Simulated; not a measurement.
# CSO: vibrations against volume

The task, for CSO: follow the modes with volume.

Computed with an electronic-structure code (DFT PBEsol, scalar-relativistic, plane waves, PAW, unless a step's input says otherwise).

4 further runs of the same task are left out: 4 set aside as unsound or not needed. Runs told in other sessions of the task aren't counted.

**1. The starting structure**

The structure is trigonal, space group R3m (No. 160). Conventional cell: a = 6.499 Å, b = 6.499 Å, c = 5.983 Å, α = 90.00°, β = 90.00°, γ = 120.00°. Around C (site symmetry 3m) lie 1 O at 1.17 Å and 1 S at 1.56 Å. S (site symmetry 3m) has 1 C at 1.56 Å in its first shell of neighbours. O (site symmetry 3m) is surrounded by 1 C at 1.17 Å.

As a file:

```cif
data_structure
_symmetry_space_group_name_H-M 'P 1'
_symmetry_Int_Tables_number 1
_cell_length_a 4.2495
_cell_length_b 4.2495
_cell_length_c 4.2495
_cell_angle_alpha 99.767
_cell_angle_beta 99.767
_cell_angle_gamma 99.767
_cell_volume 72.96
loop_
_atom_site_label
_atom_site_type_symbol
_atom_site_fract_x
_atom_site_fract_y
_atom_site_fract_z
_atom_site_occupancy
C1 C 0.79883 0.79883 0.79883 1
S1 S 0.53760 0.53760 0.53760 1
O1 O 0.99377 0.99377 0.99377 1
```

It goes back to an entry of the Materials Project, which need not be the stable form.

This cell was relaxed beforehand with the same method: volume 24.32 Å³/atom, gap on the mesh 4.86 eV.

**2. The cell at 0.98 of its volume**

input.yaml

```yaml
crystal:
  lattice:
    - [3.2279255424, 1.8636436808, 1.9808590709]
    - [-3.2279255424, 1.8636436808, 1.9808590709]
    - [0.0, -3.7272873616, 1.9808590709]
  atoms:
    - { symbol: C, position: [0.7988311834, 0.7988311834, 0.7988311834] }
    - { symbol: S, position: [0.5376002386, 0.5376002386, 0.5376002386] }
    - { symbol: O, position: [0.993768578, 0.993768578, 0.993768578] }
basis:
  ecutwfc: 420
kpoints:
  mp_grid: { grid: [6, 6, 6] }
hamiltonian:
  xc: pbesol
scf:
  occupations: { method: fixed }
output:
  forces: true
  stress: true
  eigenvalues: true
relax:
  adjacent_minimum: "off"
  f_tol: 0.001
  max_steps: 60
  cell: { stress_tol: 0.01, fix: [volume] }
```

Started as:

```bash
$ dft run input.yaml --threads 4 --pin off --max-ram 10240MiB --backend cpu --events-out ev --progress --plain --runs-dir out
```

Standard output:

```text
Warning: RAYON_NUM_THREADS=4 ignored (pool sized by the plan → 4); use --threads N
Engine: dft, aarch64-unknown-linux-gnu
Pseudopotentials: kind: paw
Pseudopotential: C, paw, valence charge 4, recommended cutoff 420 eV (normal), C.paw
Pseudopotential: S, paw, valence charge 6, recommended cutoff 420 eV (normal), S.paw
Pseudopotential: O, paw, valence charge 6, recommended cutoff 420 eV (normal), O.paw
Functional definition: PBEsol
  exchange = pbesol_x
  correlation = pbesol_c
Crystal: 3 atoms, lattice volume = 71.498 Å³
Basis set: ecut = 420 eV, 1375 PW (Γ), exchange–correlation on 60×60×60 points (8 copies of the dense FFT grid, shifted against one another)
Bands: 12, of which v1, the nominal top of the filled ones, is band 8 counted from 1 (7 counted from 0)
Symmetry: 6 space group operations
Space group: R3m (ITA 160), of the structure as read, at distance tolerance 4.2e-5 Å
k-points: 32 of 216 (time reversal used)
Non-local potential: C, projectors of the file, l = 0: 2, l = 1: 2, l = 2: 1
Non-local potential: S, projectors of the file, l = 0: 2, l = 1: 2, l = 2: 2
Non-local potential: O, projectors of the file, l = 0: 2, l = 1: 2, l = 2: 1
PAW form: soft (Blöchl's): semilocal exchange-correlation on the pseudo side does not see the compensation charge
PAW frozen core: C, regenerated for the run's functional, and the local potential with it (the file was generated under x = pbe(κ = 0.804, μ = 0.2195149727645171), c = pbe(β = 0.06672455060314922))
PAW frozen core: S, regenerated for the run's functional, and the local potential with it (the file was generated under x = pbe(κ = 0.804, μ = 0.2195149727645171), c = pbe(β = 0.06672455060314922))
PAW frozen core: O, regenerated for the run's functional, and the local potential with it (the file was generated under x = pbe(κ = 0.804, μ = 0.2195149727645171), c = pbe(β = 0.06672455060314922))
PAW one-centre angular grid: C, 110 points (default); XC on 64 Gauss nodes
PAW one-centre angular grid: S, 110 points (default); XC on 64 Gauss nodes
PAW one-centre angular grid: O, 110 points (default); XC on 64 Gauss nodes
Initial density: superposition of atomic densities (neutral atoms: chi_scale 0, normalization atom), corrected by the library's trained network
Initial wavefunctions: pseudopotential atomic-orbital guess
Functional: x = pbesol(κ = 0.804, μ = 0.12345679012345678), c = pbesol(β = 0.046)
SCF iter   1: F=—  HF=-1691.285535 eV  |F-HF|=—  |Δ(HF+E_count)|=         —  Δρ=6.97e-3  dr2=4.53e-2  ethr=1.77e-3  ⟨swp⟩=5.0  Hψ=2240  notcnv=0  defer=64
preconditioner: auto → none  [insulator: Δε(μ)=4.958 eV  Ē_g=11.469 eV  n_scr=12 (ndim 8)  ℏωp=16.4 eV  f_vac=0.174  ε∞_Penn≈3.1]
SCF iter   2: F=—  HF=-1691.285050 eV  |F-HF|=—  |Δ(HF+E_count)|=   4.85e-4  Δρ=5.91e-3  dr2=4.10e-2  ethr=2.83e-4  ⟨swp⟩=2.2  Hψ=901  notcnv=0  defer=64
SCF iter   3: F=—  HF=-1691.276259 eV  |F-HF|=—  |Δ(HF+E_count)|=   8.79e-3  Δρ=1.21e-3  dr2=6.86e-4  ethr=2.56e-4  ⟨swp⟩=2.8  Hψ=626  notcnv=0  defer=64
SCF iter   4: F=—  HF=-1691.276992 eV  |F-HF|=—  |Δ(HF+E_count)|=   7.32e-4  Δρ=5.40e-4  dr2=2.14e-4  ethr=4.29e-6  ⟨swp⟩=2.0  Hψ=704  notcnv=0  defer=64
SCF iter   5: F=—  HF=-1691.277123 eV  |F-HF|=—  |Δ(HF+E_count)|=   1.31e-4  Δρ=1.82e-4  dr2=1.40e-5  ethr=1.34e-6  ⟨swp⟩=2.0  Hψ=641  notcnv=0  defer=64
SCF iter   6: F=—  HF=-1691.277196 eV  |F-HF|=—  |Δ(HF+E_count)|=   7.31e-5  Δρ=4.20e-5  dr2=7.46e-7  ethr=8.75e-8  ⟨swp⟩=2.0  Hψ=569  notcnv=0  defer=54
SCF iter   7: F=-1691.277201 eV  HF=-1691.277200 eV  |F-HF|=1.46e-7  |Δ(HF+E_count)|=   4.26e-6  Δρ=9.01e-6  dr2=3.12e-8  ethr=6.25e-10  ⟨swp⟩=8.0  Hψ=2335  notcnv=0
SCF 1 converged in 7 iterations: F = -1691.277201 eV  dr2 = 3.12e-8
relax step   1: F+E_penalty+E_count = -1691.27720062 eV  Δ(F+E_penalty+E_count) = +0.000e0 eV  max|allowed force component| = 8.284e-1 eV/Å  Δτ_max = 0.0000 Å  P = +1.396 GPa  Ω = 71.498 Å³  fix = [volume]  reactions: volume +1.396 GPa  (7 SCF iters, dr2 threshold 1.00e-7 eV, accepted)
Initial density: handed on by an earlier stage of this run
Initial wavefunctions: those handed on with the density
iter 1 solved again at ethr=6.44e-6 eV; its pass at ethr=3.10e-3 eV (dr2=1.03e-3 eV) is discarded
SCF iter   1: F=—  HF=-1691.283146 eV  |F-HF|=—  |Δ(HF+E_count)|=         —  Δρ=1.53e-3  dr2=1.31e-3  ethr=6.44e-6  ⟨swp⟩=2.4  Hψ=2300  notcnv=0  defer=64
preconditioner: auto → none  [insulator: Δε(μ)=4.867 eV  Ē_g=11.420 eV  n_scr=12 (ndim 8)  ℏωp=16.4 eV  f_vac=0.154  ε∞_Penn≈3.1]
SCF iter   2: F=—  HF=-1691.282817 eV  |F-HF|=—  |Δ(HF+E_count)|=   3.28e-4  Δρ=6.94e-4  dr2=4.75e-4  ethr=6.44e-6  ⟨swp⟩=2.0  Hψ=704  notcnv=0  defer=64
SCF iter   3: F=—  HF=-1691.282739 eV  |F-HF|=—  |Δ(HF+E_count)|=   7.79e-5  Δρ=4.27e-4  dr2=1.20e-4  ethr=2.97e-6  ⟨swp⟩=2.5  Hψ=619  notcnv=0  defer=64
SCF iter   4: F=—  HF=-1691.282746 eV  |F-HF|=—  |Δ(HF+E_count)|=   6.19e-6  Δρ=1.76e-4  dr2=2.03e-5  ethr=7.51e-7  ⟨swp⟩=2.0  Hψ=630  notcnv=0  defer=5
SCF iter   5: F=—  HF=-1691.282742 eV  |F-HF|=—  |Δ(HF+E_count)|=   3.60e-6  Δρ=6.65e-5  dr2=1.74e-6  ethr=1.27e-7  ⟨swp⟩=2.0  Hψ=576  notcnv=0  defer=8
SCF iter   6: F=-1691.282742 eV  HF=-1691.282742 eV  |F-HF|=2.08e-8  |Δ(HF+E_count)|=   3.76e-8  Δρ=1.10e-5  dr2=3.58e-8  ethr=1.87e-9  ⟨swp⟩=5.8  Hψ=2376  notcnv=0
SCF 2 converged in 6 iterations: F = -1691.282742 eV  dr2 = 3.58e-8
relax step   2: F+E_penalty+E_count = -1691.28274203 eV  Δ(F+E_penalty+E_count) = -5.541e-3 eV  max|allowed force component| = 2.397e-1 eV/Å  Δτ_max = 0.0040 Å  P = +0.400 GPa  Ω = 71.498 Å³  energy of the carried Pulay correction = -2.013e-17 eV  fix = [volume]  reactions: volume +0.400 GPa  (6 SCF iters, dr2 threshold 3.00e-7 eV, accepted)
Basis set: ecut = 420 eV, 1363 PW (Γ), exchange–correlation on 60×60×60 points (8 copies of the dense FFT grid, shifted against one another)
iter 1 solved again at ethr=1.32e-6 eV; its pass at ethr=3.10e-3 eV (dr2=2.11e-4 eV) is discarded
SCF iter   1: F=—  HF=-1691.283468 eV  |F-HF|=—  |Δ(HF+E_count)|=         —  Δρ=5.84e-4  dr2=2.88e-4  ethr=1.32e-6  ⟨swp⟩=3.0  Hψ=2348  notcnv=0  defer=63
preconditioner: auto → none  [insulator: Δε(μ)=4.845 eV  Ē_g=11.399 eV  n_scr=12 (ndim 8)  ℏωp=16.4 eV  f_vac=0.153  ε∞_Penn≈3.1]
SCF iter   2: F=—  HF=-1691.283436 eV  |F-HF|=—  |Δ(HF+E_count)|=   3.28e-5  Δρ=3.48e-4  dr2=1.34e-4  ethr=1.32e-6  ⟨swp⟩=2.0  Hψ=672  notcnv=0  defer=64
SCF iter   3: F=—  HF=-1691.283407 eV  |F-HF|=—  |Δ(HF+E_count)|=   2.81e-5  Δρ=1.38e-4  dr2=1.26e-5  ethr=8.35e-7  ⟨swp⟩=2.6  Hψ=620  notcnv=0  defer=63
SCF iter   4: F=—  HF=-1691.283405 eV  |F-HF|=—  |Δ(HF+E_count)|=   2.37e-6  Δρ=7.15e-5  dr2=2.63e-6  ethr=7.88e-8  ⟨swp⟩=2.7  Hψ=662  notcnv=0  defer=64
SCF iter   5: F=-1691.283405 eV  HF=-1691.283405 eV  |F-HF|=7.80e-9  |Δ(HF+E_count)|=   5.29e-7  Δρ=1.95e-5  dr2=1.01e-7  ethr=1.87e-9  ⟨swp⟩=6.9  Hψ=2503  notcnv=0
SCF 3 converged in 5 iterations: F = -1691.283405 eV  dr2 = 1.01e-7
relax step   3: F+E_penalty+E_count = -1691.28340460 eV  Δ(F+E_penalty+E_count) = -6.626e-4 eV  max|allowed force component| = 6.319e-2 eV/Å  Δτ_max = 0.0008 Å  P = +0.051 GPa  Ω = 71.498 Å³  energy of the carried Pulay correction = -8.052e-17 eV  fix = [volume]  reactions: volume +0.051 GPa  (5 SCF iters, dr2 threshold 3.00e-7 eV, accepted)
[... 6 lines left out ...]
relax step   4: F+E_penalty+E_count = -1691.28344305 eV  Δ(F+E_penalty+E_count) = -3.845e-5 eV  max|allowed force component| = 8.792e-3 eV/Å  Δτ_max = 0.0013 Å  P = +0.021 GPa  Ω = 71.498 Å³  energy of the carried Pulay correction = -8.052e-17 eV  fix = [volume]  reactions: volume +0.021 GPa  (3 SCF iters, dr2 threshold 2.50e-7 eV, accepted)
[... 9 lines left out ...]
relax step   5: F+E_penalty+E_count = -1691.28345460 eV  Δ(F+E_penalty+E_count) = -1.156e-5 eV  max|allowed force component| = 2.975e-3 eV/Å  Δτ_max = 0.0017 Å  P = +0.025 GPa  Ω = 71.498 Å³  energy of the carried Pulay correction = -8.052e-17 eV  fix = [volume]  reactions: volume +0.025 GPa  (6 SCF iters, dr2 threshold 4.83e-9 eV, accepted)
[... 9 lines left out ...]
relax step   6: F+E_penalty+E_count = -1691.28345604 eV  Δ(F+E_penalty+E_count) = -1.437e-6 eV  max|allowed force component| = 5.992e-4 eV/Å  Δτ_max = 0.0009 Å  P = +0.029 GPa  Ω = 71.498 Å³  energy of the carried Pulay correction = -2.013e-17 eV  fix = [volume]  reactions: volume +0.029 GPa  (6 SCF iters, dr2 threshold 5.53e-10 eV, accepted)
[... 12 lines left out ...]
relax step   7: F+E_penalty+E_count = -1691.28329942 eV  Δ(F+E_penalty+E_count) = +1.566e-4 eV  max|allowed force component| = 1.640e-4 eV/Å  Δτ_max = 0.0000 Å  P = +0.027 GPa  Ω = 71.498 Å³  fix = [volume]  reactions: volume +0.027 GPa  stress off target by 2.65e-2 GPa on what of the cell is left free  SCF on the basis re-selected at this cell (its energy is not comparable with the rows above)  (7 SCF iters)
[... 11 lines left out ...]
relax step   8: F+E_penalty+E_count = -1691.28324514 eV  Δ(F+E_penalty+E_count) = +5.427e-5 eV  max|allowed force component| = 1.384e-3 eV/Å  Δτ_max = 0.0032 Å  P = +0.030 GPa  Ω = 71.498 Å³  energy of the carried Pulay correction = -7.460e-5 eV  fix = [volume]  reactions: volume +0.030 GPa  (7 SCF iters, dr2 threshold 1.76e-9 eV, accepted)
[... 7 lines left out ...]
relax step   9: F+E_penalty+E_count = -1691.28324503 eV  Δ(F+E_penalty+E_count) = +1.100e-7 eV  max|allowed force component| = 1.738e-4 eV/Å  Δτ_max = 0.0000 Å  P = +0.030 GPa  Ω = 71.498 Å³  energy of the carried Pulay correction = -7.472e-5 eV  fix = [volume]  reactions: volume +0.030 GPa  (4 SCF iters, dr2 threshold 1.20e-10 eV, accepted)
iter 1 solved again at ethr=1.26e-6 eV; its pass at ethr=3.10e-3 eV (dr2=2.02e-4 eV) is discarded
SCF iter   1: F=—  HF=-1691.283231 eV  |F-HF|=—  |Δ(HF+E_count)|=         —  Δρ=1.26e-5  dr2=1.43e-8  ethr=1.26e-6  ⟨swp⟩=3.2  Hψ=3357  notcnv=0  defer=64
eigensolver tolerance schedule: the retry pair's looser diagonalisation over-reported the residual by 14057.45 of it (diagonalisation noise at an unbounded share of the residual, at the tolerance the schedule requests for it); recorded, not acted on — ethr = c·dr2/N_el stays at c = 1.0e-1
SCF iter   2: F=—  HF=-1691.283256 eV  |F-HF|=—  |Δ(HF+E_count)|=   2.46e-5  Δρ=6.40e-6  dr2=7.90e-9  ethr=8.96e-11  ⟨swp⟩=3.2  Hψ=860  notcnv=0  defer=61
SCF iter   3: F=—  HF=-1691.283256 eV  |F-HF|=—  |Δ(HF+E_count)|=   6.34e-9  Δρ=3.42e-6  dr2=4.46e-9  ethr=4.93e-11  ⟨swp⟩=2.9  Hψ=702  notcnv=0  defer=61
SCF iter   4: F=—  HF=-1691.283256 eV  |F-HF|=—  |Δ(HF+E_count)|=   1.22e-9  Δρ=8.80e-7  dr2=2.55e-10  ethr=2.79e-11  ⟨swp⟩=2.0  Hψ=587  notcnv=0  defer=61
SCF iter   5: F=—  HF=-1691.283256 eV  |F-HF|=—  |Δ(HF+E_count)|=  1.30e-10  Δρ=4.39e-7  dr2=1.12e-10  ethr=1.59e-12  ⟨swp⟩=2.0  Hψ=618  notcnv=0  defer=61
SCF iter   6: F=—  HF=-1691.283256 eV  |F-HF|=—  |Δ(HF+E_count)|=  1.30e-11  Δρ=1.48e-7  dr2=8.54e-12  ethr=1.00e-12  ⟨swp⟩=1.3  Hψ=429  notcnv=0  defer=61
SCF iter   7: F=-1691.283256 eV  HF=-1691.283256 eV  |F-HF|=4.55e-13  |Δ(HF+E_count)|=  2.96e-12  Δρ=2.75e-8  dr2=2.26e-13  ethr=1.00e-12  ⟨swp⟩=8.9  Hψ=2584  notcnv=0
SCF 10 converged in 7 iterations: F = -1691.283256 eV  dr2 = 2.26e-13
relax step  10: F+E_penalty+E_count = -1691.28325563 eV  Δ(F+E_penalty+E_count) = -1.060e-5 eV  max|allowed force component| = 3.735e-4 eV/Å  Δτ_max = 0.0000 Å  P = +0.031 GPa  Ω = 71.498 Å³  fix = [volume]  reactions: volume +0.031 GPa  stress off target by 7.69e-3 GPa on what of the cell is left free  SCF on the basis re-selected at this cell (its energy is not comparable with the rows above)  (7 SCF iters)
basis re-selected at this cell: Δ(F+E_penalty+E_count) = -1.060e-5 eV, ΔP = +0.001 GPa vs the last step (what re-selecting the basis moved, of the pressure what is left beyond the Pulay correction that the steps carried, after the strain that the cell walked since its last selection, with what the two solves' SCF thresholds leave and, on support functions, any second-order correction that the steps lacked; it is no measure of the basis error at this ecutwfc). This SCF's stress stands 7.69e-3 GPa from its target on what of the cell is left free (relax.cell.stress_tol is 1.00e-2 GPa) and its largest allowed force component is 3.74e-4 eV/Å (relax.f_tol is 1.00e-3 eV/Å): within both
SCF converged after 7 iterations
Free energy (F): -1691.283256 eV
Harris-Foulkes:  -1691.283256 eV  (|F-HF|=4.55e-13)
Internal energy: -1691.283256 eV  (E = F + TS)
E sigma→0 (E₀):  -1691.283256 eV
Fermi energy:    -1.357357 eV
--- Per-component energies (eV) ---
  E_band       = -131.257556
  E_kinetic    = 364.533401
  E_local      = -1010.013282  (includes V_loc(G=0)·N_el)
  E_nonlocal   = 106.214772
  E_hartree    = 344.567071
  E_xc         = -211.853174
  E_vxc        = -233.458151  (∫ρ·V_xc dr)
  E_paw        = -832.039735  (= ΣΔE_a)
  E_vpaw       = -47.670865  (= ΣTr[D̂ρ^β])
  E_aug_tail   = 0.002433  (compensation charges beyond the density's cutoff)
  E_ewald      = -452.813080
  E_core_change = 0.118338  (= ΣΔE_core)
  E_smearing   = -0.000000  (= −TS)
  E_closure    = 0.000000  (closes the sum)
  Σ components = -1691.283256   (vs F -1691.283256, Δ=0.00e0)
--- Forces (eV/Å), atoms counted from 1 ---
  atom   1  C     -0.00000000     0.00000000    -0.00037358
  atom   2  S      0.00000000    -0.00000000     0.00014198
  atom   3  O     -0.00000000    -0.00000000     0.00023151
  max |Σ_I F_I| component: 8.49e-8 eV/Å
--- Stress (GPa, compression-positive) ---
        0.034899      -0.000000      -0.000000
       -0.000000       0.034899      -0.000000
       -0.000000      -0.000000       0.023367
  P = ⅓ Tr σ = 0.0311 GPa (0.311 kbar)
--- Band table (eV; the first three rows and the last of 32) ---
  k-point 0: bands = ["-22.6174", "-14.7257", "-7.8833", "-5.6196", "-5.6196", "-5.3966", "-1.5119", "-1.5119", "3.5121", "3.5121", "4.2423", "7.2096"]
  k-point 1: bands = ["-22.6148", "-14.7227", "-7.7960", "-5.7301", "-5.6234", "-5.4958", "-1.6099", "-1.4741", "3.5479", "3.6264", "4.7350", "7.1896"]
  k-point 2: bands = ["-22.6095", "-14.7167", "-7.5794", "-6.0330", "-5.6441", "-5.6305", "-1.7894", "-1.3967", "3.6198", "3.9611", "5.8071", "7.1605"]
  k-point 31: bands = ["-22.5918", "-14.6240", "-7.5295", "-5.9932", "-5.9932", "-5.9403", "-1.9411", "-1.9411", "4.3686", "4.3686", "6.1279", "8.2685"]
--- Relaxed structure (8 steps of the walk, 8 accepted, 2 SCFs on fresh bases) ---
  F+E_penalty+E_count = -1691.28325563 eV   max|allowed force component| = 3.735e-4 eV/Å   (the final SCF, on the basis selected at the relaxed cell)
  cell:  # Å, volume = 71.4976 Å³
    - [3.2207688570465494, 1.8595117666133887, 1.9896719574781836]
    - [-3.2207688570465494, 1.8595117666133887, 1.9896719574781836]
    - [6.550592156040438e-33, -3.7190235332267774, 1.9896719574781836]
  atoms:
    - { symbol: C, position: [0.7988797956662742, 0.7988797956662742, 0.7988797956662742] }
    - { symbol: S, position: [0.5370547376173737, 0.5370547376173737, 0.5370547376173737] }
    - { symbol: O, position: [0.994265466716352, 0.994265466716352, 0.994265466716352] }
```

Run time: 18 s. Hardware: 4 threads of Arm Neoverse N1, shared host; peak memory 0.37 GiB.

Step by step:

| step | E - E(step 1) (eV/cell) | largest force component (eV/Å) | pressure (GPa) | volume (Å³) |
| --- | --- | --- | --- | --- |
| 1 | 0.0000 | 0.8284 | 1.40 | 71.50 |
| 2 | -0.0055 | 0.2397 | 0.40 | 71.50 |
| 3 | -0.0062 | 0.0632 | 0.05 | 71.50 |
| 4 | -0.0062 | 0.0088 | 0.02 | 71.50 |
| 5 | -0.0063 | 0.0030 | 0.02 | 71.50 |
| 6 | -0.0063 | 0.0006 | 0.03 | 71.50 |
| 7 | -0.0061 | 0.0002 | 0.03 | 71.50 |
| 8 | -0.0060 | 0.0014 | 0.03 | 71.50 |
| 9 | -0.0060 | 0.0002 | 0.03 | 71.50 |
| 10 | -0.0061 | 0.0004 | 0.03 | 71.50 |

Step 1 is the start. Steps 7, 10 each repeat the geometry before them on a plane-wave basis chosen anew, so the energy can jump there without any move.

Lengths and angles in the start's conventional setting:

|  | before | after | change |
| --- | --- | --- | --- |
| a (Å) | 6.456 | 6.442 | -0.2 % |
| b (Å) | 6.456 | 6.442 | -0.2 % |
| c (Å) | 5.943 | 5.969 | +0.4 % |
| volume (Å³/atom) | 23.83 | 23.83 | 0.0 % |
| shortest distance (Å) | 1.158 | 1.166 | +0.7 % |
| space group (0.01 Å) | R3m | R3m | same |

Forces and stress were held to the start's 6 operations: a distortion of lower symmetry was not tested.

(Continued in part 2 of 4.)
